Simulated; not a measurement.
# AgClF3P: single points with varied inputs

Aim: run AgClF3P under a spread of inputs, and see what each costs and gives.

Method: the settings change from run to run; program: unnamed code, Gaussian basis.

## Step 1: The relaxed structure

An earlier PBE0-D4 in a triple-zeta def2 set relaxation fixed the geometry. Ag takes a core potential in def2 sets; no spin-orbit term is included.

SMILES `F[P+](F)(F)[Ag-][Cl]`, 6 atoms, charge 0, spin multiplicity 1.

Atoms are counted from 1 here; the program's logs count them from 0.

Bond lengths: F1–P2 1.546 Å, P2–F3 1.546 Å, P2–F4 1.546 Å, P2–Ag5 2.275 Å, Ag5–Cl6 2.264 Å. Angles: F1–P2–F3 99.8°, F1–P2–F4 99.8°, F1–P2–Ag5 118.0°, F3–P2–F4 99.8°, F3–P2–Ag5 118.0°, F4–P2–Ag5 118.0°, P2–Ag5–Cl6 180.0°.

Geometry (Å):

```
F     0.70523   -0.81295    1.71755
P     0.44265   -0.59817    0.20927
F    -0.02546   -2.01896   -0.18090
F     1.89455   -0.64534   -0.31964
Ag   -0.86030    1.16168   -0.40671
Cl   -2.15666    2.91375   -1.01958
```

## Step 2: SVWN5/def2-mTZVP

This run has coordinates scaled by 0.96, density fitting with def2-universal-jkfit, a grid of angular degree 23.

File in.yaml:

```yaml
crystal:
  periodic: [false, false, false]
  atoms:
    - {symbol: F, position_ang: [0.677020, -0.780429, 1.648845]}
    - {symbol: P, position_ang: [0.424943, -0.574243, 0.200898]}
    - {symbol: F, position_ang: [-0.024442, -1.938200, -0.173663]}
    - {symbol: F, position_ang: [1.818767, -0.619530, -0.306853]}
    - {symbol: Ag, position_ang: [-0.825890, 1.115217, -0.390437]}
    - {symbol: Cl, position_ang: [-2.070398, 2.797195, -0.978799]}
basis:
  gaussian: {orbitals: def2-mTZVP, fitting: {mean_field: def2-universal-jkfit}, final_grid: {core_spheres: 8, valence_spheres: 7, degree: 23}}
hamiltonian: {xc: {name: SVWN5}}
```

Started as:

```
dft run in.yaml --threads 4 --pin off --events-out ev --progress --plain --max-ram 10444MiB
```

The program printed:

```text
Functional definition: SVWN5
  name "SVWN5"
  cite "Dirac, Proc. Camb. Phil. Soc. 26, 376 (1930) doi:10.1017/S0305004100016108"
  cite "Slater, Phys. Rev. 81, 385 (1951) doi:10.1103/PhysRev.81.385"
  cite "Vosko, Wilk & Nusair, Can. J. Phys. 58, 1200 (1980) doi:10.1139/p80-159"
  exchange = slater_x
  correlation = vwn5_c
742 factors; integrals over basis functions are off by at most 1.6e0 eV
mean field evaluation 1: about -33833.9831 eV, gradient 5.0e1 eV
mean field evaluation 2: about -33817.5450 eV, gradient 1.1e2 eV
mean field evaluation 4: about -33837.6846 eV, gradient 6.1e0 eV
mean field evaluation 8: about -33837.7534 eV, gradient 1.9e-1 eV
mean field evaluation 16: about -33837.7535 eV, gradient 1.3e-5 eV
mean field -33837.75350728 eV, -1243.5145053393 hartree, gradient 1.3e-5 eV, S^2 0.000000; 0 other end points of the search recorded, 0 dependent functions left out
reference -33837.75355136 eV, -1243.5145069592 hartree; 39, 39 occupied and 95, 95 virtual orbitals, 742 factors
Total energy: -33837.75355136 eV, -1243.5145069592 hartree
```

It took 1.6 s on 4 threads of AMD EPYC, shared host.

## Step 3: B3LYP/def2-TZVPP

This run has finite nuclei, D3(BJ) with three-body dispersion, high accuracy.

File in.yaml:

```yaml
crystal:
  periodic: [false, false, false]
  atoms:
    - {symbol: F, position_ang: [0.705229, -0.812946, 1.717547]}
    - {symbol: P, position_ang: [0.442648, -0.598169, 0.209269]}
    - {symbol: F, position_ang: [-0.025461, -2.018959, -0.180899]}
    - {symbol: F, position_ang: [1.894549, -0.645344, -0.319638]}
    - {symbol: Ag, position_ang: [-0.860302, 1.161684, -0.406706]}
    - {symbol: Cl, position_ang: [-2.156664, 2.913745, -1.019582]}
basis:
  gaussian: {orbitals: def2-TZVPP, nuclear_model: gaussian}
hamiltonian: {xc: {name: B3LYP}, dispersion: d3bjatm}
accuracy: high
```

Launched as before.

The program printed:

```text
Functional definition: B3LYP
  name "B3LYP"
  cite "Stephens, Devlin, Chabalowski & Frisch, J. Phys. Chem. 98, 11623 (1994) doi:10.1021/j100096a001"
  cite "Becke, Phys. Rev. A 38, 3098 (1988) doi:10.1103/PhysRevA.38.3098"
  cite "Lee, Yang & Parr, Phys. Rev. B 37, 785 (1988) doi:10.1103/PhysRevB.37.785"
  cite "Vosko, Wilk & Nusair, Can. J. Phys. 58, 1200 (1980) doi:10.1139/p80-159"
  parameter a0 = 0.2
  parameter ax = 0.72
  parameter ac = 0.81
  exchange = (1 - a0 - ax)*slater_x + ax*b88_x + a0*exact_x
  correlation = (1 - ac)*vwn_rpa_c + ac*lyp_c
3735 factors; integrals over basis functions are off by at most 1.7e-7 eV
mean field evaluation 1: about -33968.2001 eV, gradient 5.7e1 eV
mean field evaluation 2: about -33955.1119 eV, gradient 1.1e2 eV
mean field evaluation 4: about -33973.1155 eV, gradient 4.6e0 eV
mean field evaluation 8: about -33973.4062 eV, gradient 9.2e-1 eV
mean field evaluation 16: about -33973.4082 eV, gradient 9.4e-5 eV
mean field -33973.40823631 eV, -1248.4997246812 hartree, gradient 7.1e-8 eV, S^2 0.000000; 0 other end points of the search recorded, 0 dependent functions left out
reference -33973.40827744 eV, -1248.4997261929 hartree; 39, 39 occupied and 194, 194 virtual orbitals, 3735 factors
Total energy: -33973.71428178 eV, -1248.5109716447 hartree
```

Run time: 32 s. Hardware: 4 threads of AMD EPYC, shared host; peak memory 1.4 GiB.

## Step 4: PBE0-DH/def2-TZVPP

This run has high accuracy, the search for lower states set to light.

Edit in.yaml of step 3 so:

```diff
@@ -10,4 +10,6 @@
 basis:
-  gaussian: {orbitals: def2-TZVPP, nuclear_model: gaussian}
-hamiltonian: {xc: {name: B3LYP}, dispersion: d3bjatm}
+  gaussian: {orbitals: def2-TZVPP}
+hamiltonian: {xc: {name: PBE0-DH}}
 accuracy: high
+scf: {lower_state_search: light}
+output: {forces: true}
```

Launched as before.

The program printed:

```text
Functional definition: PBE0-DH
  name "PBE0-DH"
  cite "Brémond & Adamo, J. Chem. Phys. 135, 024106 (2011) doi:10.1063/1.3604569"
  cite "Perdew, Burke & Ernzerhof, Phys. Rev. Lett. 77, 3865 (1996) doi:10.1103/PhysRevLett.77.3865"
  parameter a = 1/2
  parameter c = 1/8
  exchange = (1 - a)*pbe_x + a*exact_x
  correlation = (1 - c)*pbe_c + c*(mp2_os + mp2_ss)
3734 factors; integrals over basis functions are off by at most 1.7e-7 eV
mean field evaluation 1: about -33941.6871 eV, gradient 5.2e1 eV
mean field evaluation 2: about -33942.1459 eV, gradient 5.3e1 eV
mean field evaluation 4: about -33946.7150 eV, gradient 7.1e0 eV
mean field evaluation 8: about -33946.8142 eV, gradient 7.4e-1 eV
mean field evaluation 16: about -33946.8150 eV, gradient 1.3e-4 eV
mean field -33946.81502831 eV, -1247.5224423127 hartree, gradient 2.5e-8 eV, S^2 0.000000; 0 other end points of the search recorded, 0 dependent functions left out
13 core orbitals not correlated: weight in the atoms' cores, before any rotation towards them, 1.000 or more for the frozen orbitals, at most 0.000 for the correlated occupied ones
reference -33946.81503052 eV, -1247.5224423940 hartree; 26, 26 occupied and 194, 194 virtual orbitals, 3734 factors
second order -57.67039277 eV of doubles, -0.00000000 eV of singles
the calculation of the forces begins
Total energy: -33954.02382962 eV, -1247.7873608745 hartree
Atom 0 at     0.705229    -0.812946     1.717547 Å, force    -0.059852     0.042650    -0.408204 eV/Å
Atom 1 at     0.442648    -0.598169     0.209269 Å, force     0.286839    -0.387439     0.135520 eV/Å
Atom 2 at    -0.025461    -2.018959    -0.180899 Å, force     0.140415     0.373894     0.112713 eV/Å
Atom 3 at     1.894549    -0.645344    -0.319638 Å, force    -0.386319    -0.003440     0.151010 eV/Å
Atom 4 at    -0.860302     1.161684    -0.406706 Å, force    -0.025457     0.034503    -0.012023 eV/Å
Atom 5 at    -2.156664     2.913745    -1.019582 Å, force     0.044374    -0.060168     0.020986 eV/Å
Dipole moment:     0.708885    -0.958024     0.335140 e Å
```

It took 2.2 min on 4 threads of AMD EPYC, shared host; peak memory 1.6 GiB.

Largest force 0.501 eV/Å, dipole 5.95 D.

## Step 5: revPBE0/def2-mTZVP

Options: multiplicity 3, atoms shaken by 0.03 Å, D3(BJ) with three-body dispersion, relativity set to scalar, the search for lower states set to off.

File in.yaml:

```yaml
crystal:
  periodic: [false, false, false]
  atoms:
    - {symbol: F, position_ang: [0.752454, -0.746526, 1.652031]}
    - {symbol: P, position_ang: [0.430158, -0.563315, 0.246375]}
    - {symbol: F, position_ang: [-0.030604, -2.001229, -0.223675]}
    - {symbol: F, position_ang: [1.883280, -0.661225, -0.266741]}
    - {symbol: Ag, position_ang: [-0.866053, 1.140888, -0.461895]}
    - {symbol: Cl, position_ang: [-2.157927, 2.918767, -1.034498]}
basis:
  gaussian: {orbitals: def2-mTZVP}
magnetization: {spin_polarized: true, initial_magnetization: 2}
hamiltonian: {xc: {name: revPBE0}, dispersion: d3bjatm, pseudopotentials: {relativity: scalar}}
scf: {lower_state_search: off}
output: {forces: true}
```

Launched as before.

The program printed:

```text
Functional definition: revPBE0
  name "revPBE0"
  cite "Zhang & Yang, Phys. Rev. Lett. 80, 890 (1998) doi:10.1103/PhysRevLett.80.890"
  cite "Adamo & Barone, J. Chem. Phys. 110, 6158 (1999) doi:10.1063/1.478522"
  cite "Perdew, Burke & Ernzerhof, Phys. Rev. Lett. 77, 3865 (1996) doi:10.1103/PhysRevLett.77.3865"
  parameter a = 0.25
  parameter kappa = 1.245
  parameter beta = 0.06672455060314922
  exchange = (1 - a)*pbe_x(kappa = kappa, mu = beta*pi^2/3) + a*exact_x
  correlation = pbe_c(beta = beta)
these checks for a lower state are left out or cut short: stability, starts, cluster_reference, orbital_swaps, neighbouring_geometries, increment
1183 factors; integrals over basis functions are off by at most 8.7e-4 eV
mean field evaluation 1: about -34013.9939 eV, gradient 3.6e1 eV
mean field evaluation 2: about -34005.9137 eV, gradient 6.2e1 eV
mean field evaluation 4: about -34017.6820 eV, gradient 5.5e0 eV
mean field evaluation 8: about -34017.8720 eV, gradient 7.1e-1 eV
mean field evaluation 16: about -34018.1339 eV, gradient 1.1e-1 eV
mean field evaluation 32: about -34018.1444 eV, gradient 7.6e-3 eV
mean field -34018.14444942 eV, -1250.1437501898 hartree, gradient 1.6e-6 eV, S^2 2.005101; 0 other end points of the search recorded, 0 dependent functions left out
the calculation of the forces begins
reference -34018.14449912 eV, -1250.1437520161 hartree; 40, 38 occupied and 94, 96 virtual orbitals, 1183 factors
Total energy: -34018.48134347 eV, -1250.1561308178 hartree
Relativity: scalar
Atom 0 at     0.752454    -0.746526     1.652031 Å, force     1.746405    -0.656844     6.403719 eV/Å
Atom 1 at     0.430158    -0.563315     0.246375 Å, force    -3.788081     0.559873    -4.671997 eV/Å
Atom 2 at    -0.030604    -2.001229    -0.223675 Å, force     0.127749    -0.371708    -0.401679 eV/Å
Atom 3 at     1.883280    -0.661225    -0.266741 Å, force     2.014739    -0.272528    -0.774799 eV/Å
Atom 4 at    -0.866053     1.140888    -0.461895 Å, force     0.545283     0.258040    -0.586553 eV/Å
Atom 5 at    -2.157927     2.918767    -1.034498 Å, force    -0.646095     0.483167     0.031310 eV/Å
Dipole moment:    -0.067004     0.056237     0.102530 e Å
Checks for a lower state left out: stability, starts, cluster_reference, orbital_swaps, neighbouring_geometries, increment
```

It took 20 s on 4 threads of AMD EPYC, shared host.

Largest force 6.670 eV/Å, dipole 0.65 D, ⟨S²⟩ 2.005.

## Step 6: B97/def2-mTZVPP

Options: atoms shaken by 0.08 Å.

File in.yaml:

```yaml
crystal:
  periodic: [false, false, false]
  atoms:
    - {symbol: F, position_ang: [0.678645, -0.671221, 1.599504]}
    - {symbol: P, position_ang: [0.488259, -0.552914, 0.195216]}
    - {symbol: F, position_ang: [-0.057394, -2.085216, -0.324642]}
    - {symbol: F, position_ang: [1.949509, -0.587524, -0.437323]}
    - {symbol: Ag, position_ang: [-0.878588, 1.099898, -0.514266]}
    - {symbol: Cl, position_ang: [-2.316863, 2.853037, -0.960670]}
basis:
  gaussian: {orbitals: def2-mTZVPP}
hamiltonian: {xc: {name: B97}}
output: {forces: true}
```

Launched as before.

The program printed:

```text
Functional definition: B97
  name "B97"
  cite "Becke, J. Chem. Phys. 107, 8554 (1997) doi:10.1063/1.475007"
  parameter cx = 0.1943
  parameter cx0 = 0.8094
  parameter cx1 = 0.5073
  parameter cx2 = 0.7481
  parameter css0 = 0.1737
  parameter css1 = 2.3487
  parameter css2 = -2.4868
  parameter cos0 = 0.9454
  parameter cos1 = 0.7471
  parameter cos2 = -4.5961
  exchange = spin_sum(e_x_unif_s*poly(b97_u_x, cx0, cx1, cx2)) + cx*exact_x
  correlation = spin_sum(e_c_pw_same_spin*poly(b97_u_same, css0, css1, css2))
      + integral(e_c_pw_opposite_spin*poly(b97_u_opposite, cos0, cos1, cos2))
1337 factors; their error is unknown
mean field evaluation 1: about -33958.9712 eV, gradient 5.6e1 eV
mean field evaluation 2: about -33945.2644 eV, gradient 1.1e2 eV
mean field evaluation 4: about -33963.9832 eV, gradient 4.9e0 eV
mean field evaluation 8: about -33964.0149 eV, gradient 1.2e-1 eV
mean field evaluation 16: about -33964.1351 eV, gradient 1.7e-4 eV
mean field -33964.13511060 eV, -1248.1589435971 hartree, gradient 6.2e-5 eV, S^2 0.000000; 0 other end points of the search recorded, 0 dependent functions left out
the calculation of the forces begins
reference -33964.13513996 eV, -1248.1589446758 hartree; 39, 39 occupied and 120, 120 virtual orbitals, 1337 factors
Total energy: -33964.13513996 eV, -1248.1589446758 hartree
Atom 0 at     0.678645    -0.671221     1.599504 Å, force     1.482596    -1.334016     7.484033 eV/Å
Atom 1 at     0.488259    -0.552914     0.195216 Å, force    -1.820323    -1.355613    -9.456448 eV/Å
Atom 2 at    -0.057394    -2.085216    -0.324642 Å, force     1.262336     2.424923     1.368488 eV/Å
Atom 3 at     1.949509    -0.587524    -0.437323 Å, force    -0.502137    -0.302492     0.744586 eV/Å
Atom 4 at    -0.878588     1.099898    -0.514266 Å, force    -0.486408     0.647817    -0.101616 eV/Å
Atom 5 at    -2.316863     2.853037    -0.960670 Å, force     0.063936    -0.080619    -0.039043 eV/Å
Dipole moment:     0.846381    -0.842748     0.508055 e Å
```

It took 13 s on 4 threads of AMD EPYC, shared host.

Largest force 9.725 eV/Å, dipole 6.23 D.

## Step 7: PBE0-DH/def2-TZVPD

This run has high accuracy.

File in.yaml:

```yaml
crystal:
  periodic: [false, false, false]
  atoms:
    - {symbol: F, position_ang: [0.705229, -0.812946, 1.717547]}
    - {symbol: P, position_ang: [0.442648, -0.598169, 0.209269]}
    - {symbol: F, position_ang: [-0.025461, -2.018959, -0.180899]}
    - {symbol: F, position_ang: [1.894549, -0.645344, -0.319638]}
    - {symbol: Ag, position_ang: [-0.860302, 1.161684, -0.406706]}
    - {symbol: Cl, position_ang: [-2.156664, 2.913745, -1.019582]}
basis:
  gaussian: {orbitals: def2-TZVPD}
hamiltonian: {xc: {name: PBE0-DH}}
accuracy: high
output: {forces: true}
```

Launched as before.

The program printed:

```text
Functional definition: PBE0-DH
  name "PBE0-DH"
  cite "Brémond & Adamo, J. Chem. Phys. 135, 024106 (2011) doi:10.1063/1.3604569"
  cite "Perdew, Burke & Ernzerhof, Phys. Rev. Lett. 77, 3865 (1996) doi:10.1103/PhysRevLett.77.3865"
  parameter a = 1/2
  parameter c = 1/8
  exchange = (1 - a)*pbe_x + a*exact_x
  correlation = (1 - c)*pbe_c + c*(mp2_os + mp2_ss)
3963 factors; integrals over basis functions are off by at most 2.9e-8 eV
mean field evaluation 1: about -33941.6589 eV, gradient 5.3e1 eV
mean field evaluation 2: about -33942.1167 eV, gradient 5.3e1 eV
mean field evaluation 4: about -33946.7413 eV, gradient 6.9e0 eV
mean field evaluation 8: about -33946.8378 eV, gradient 6.7e-1 eV
mean field evaluation 16: about -33946.8386 eV, gradient 2.0e-4 eV
mean field -33946.83858023 eV, -1247.5233078299 hartree, gradient 8.2e-8 eV, S^2 0.000000; 0 other end points of the search recorded, 0 dependent functions left out
13 core orbitals not correlated: weight in the atoms' cores, before any rotation towards them, 1.000 or more for the frozen orbitals, at most 0.000 for the correlated occupied ones
reference -33946.83858323 eV, -1247.5233079401 hartree; 26, 26 occupied and 210, 210 virtual orbitals, 3963 factors
second order -51.91551735 eV of doubles, -0.00000000 eV of singles
the calculation of the forces begins
Total energy: -33953.32802290 eV, -1247.7617904492 hartree
Atom 0 at     0.705229    -0.812946     1.717547 Å, force    -0.055603     0.038355    -0.391916 eV/Å
Atom 1 at     0.442648    -0.598169     0.209269 Å, force     0.272993    -0.368740     0.128975 eV/Å
Atom 2 at    -0.025461    -2.018959    -0.180899 Å, force     0.137125     0.357162     0.109415 eV/Å
Atom 3 at     1.894549    -0.645344    -0.319638 Å, force    -0.369800    -0.006006     0.146281 eV/Å
Atom 4 at    -0.860302     1.161684    -0.406706 Å, force     0.014717    -0.019821     0.006970 eV/Å
Atom 5 at    -2.156664     2.913745    -1.019582 Å, force     0.000568    -0.000950     0.000275 eV/Å
Dipole moment:     0.722270    -0.976118     0.341468 e Å
```

Wall time 2.3 min (4 threads of AMD EPYC, shared host); peak memory 1.9 GiB.

Largest force 0.477 eV/Å, dipole 6.06 D.

## Step 8: All runs side by side

```csv
level,charge,multiplicity,geometry,functions,energy (eV),time
SVWN5/def2-mTZVP,0,1,scaled,134,-33837.754,1.6 s
B3LYP/def2-TZVPP,0,1,relaxed,233,-33973.714,32 s
PBE0-DH/def2-TZVPP,0,1,relaxed,233,-33954.024,2.2 min
revPBE0/def2-mTZVP,0,3,shaken,134,-34018.481,20 s
B97/def2-mTZVPP,0,1,shaken,159,-33964.135,13 s
PBE0-DH/def2-TZVPD,0,1,relaxed,249,-33953.328,2.3 min
```

## Step 9: Results

```
                                         quantity                        value
                                             runs                            6
                                         quickest      SVWN5/def2-mTZVP, 1.6 s
                                          slowest  PBE0-DH/def2-TZVPD, 2.3 min
spread of total energies, same state and geometry                      20.4 eV
                  dipole, same state and geometry               5.95 to 6.06 D
```

Run time spans a factor of 88, from SVWN5/def2-mTZVP to PBE0-DH/def2-TZVPD. The jobs differ in tasks and options as well as level. Total energies at one charge and spin differ by 20 eV between levels, so only differences within one level mean anything. At the PBE0-D4/def2-TZVP geometry and in the same state, runs without warnings or point charges leave forces up to 0.50 eV/Å (PBE0-DH/def2-TZVPP), against 9.7 eV/Å where the atoms were moved.
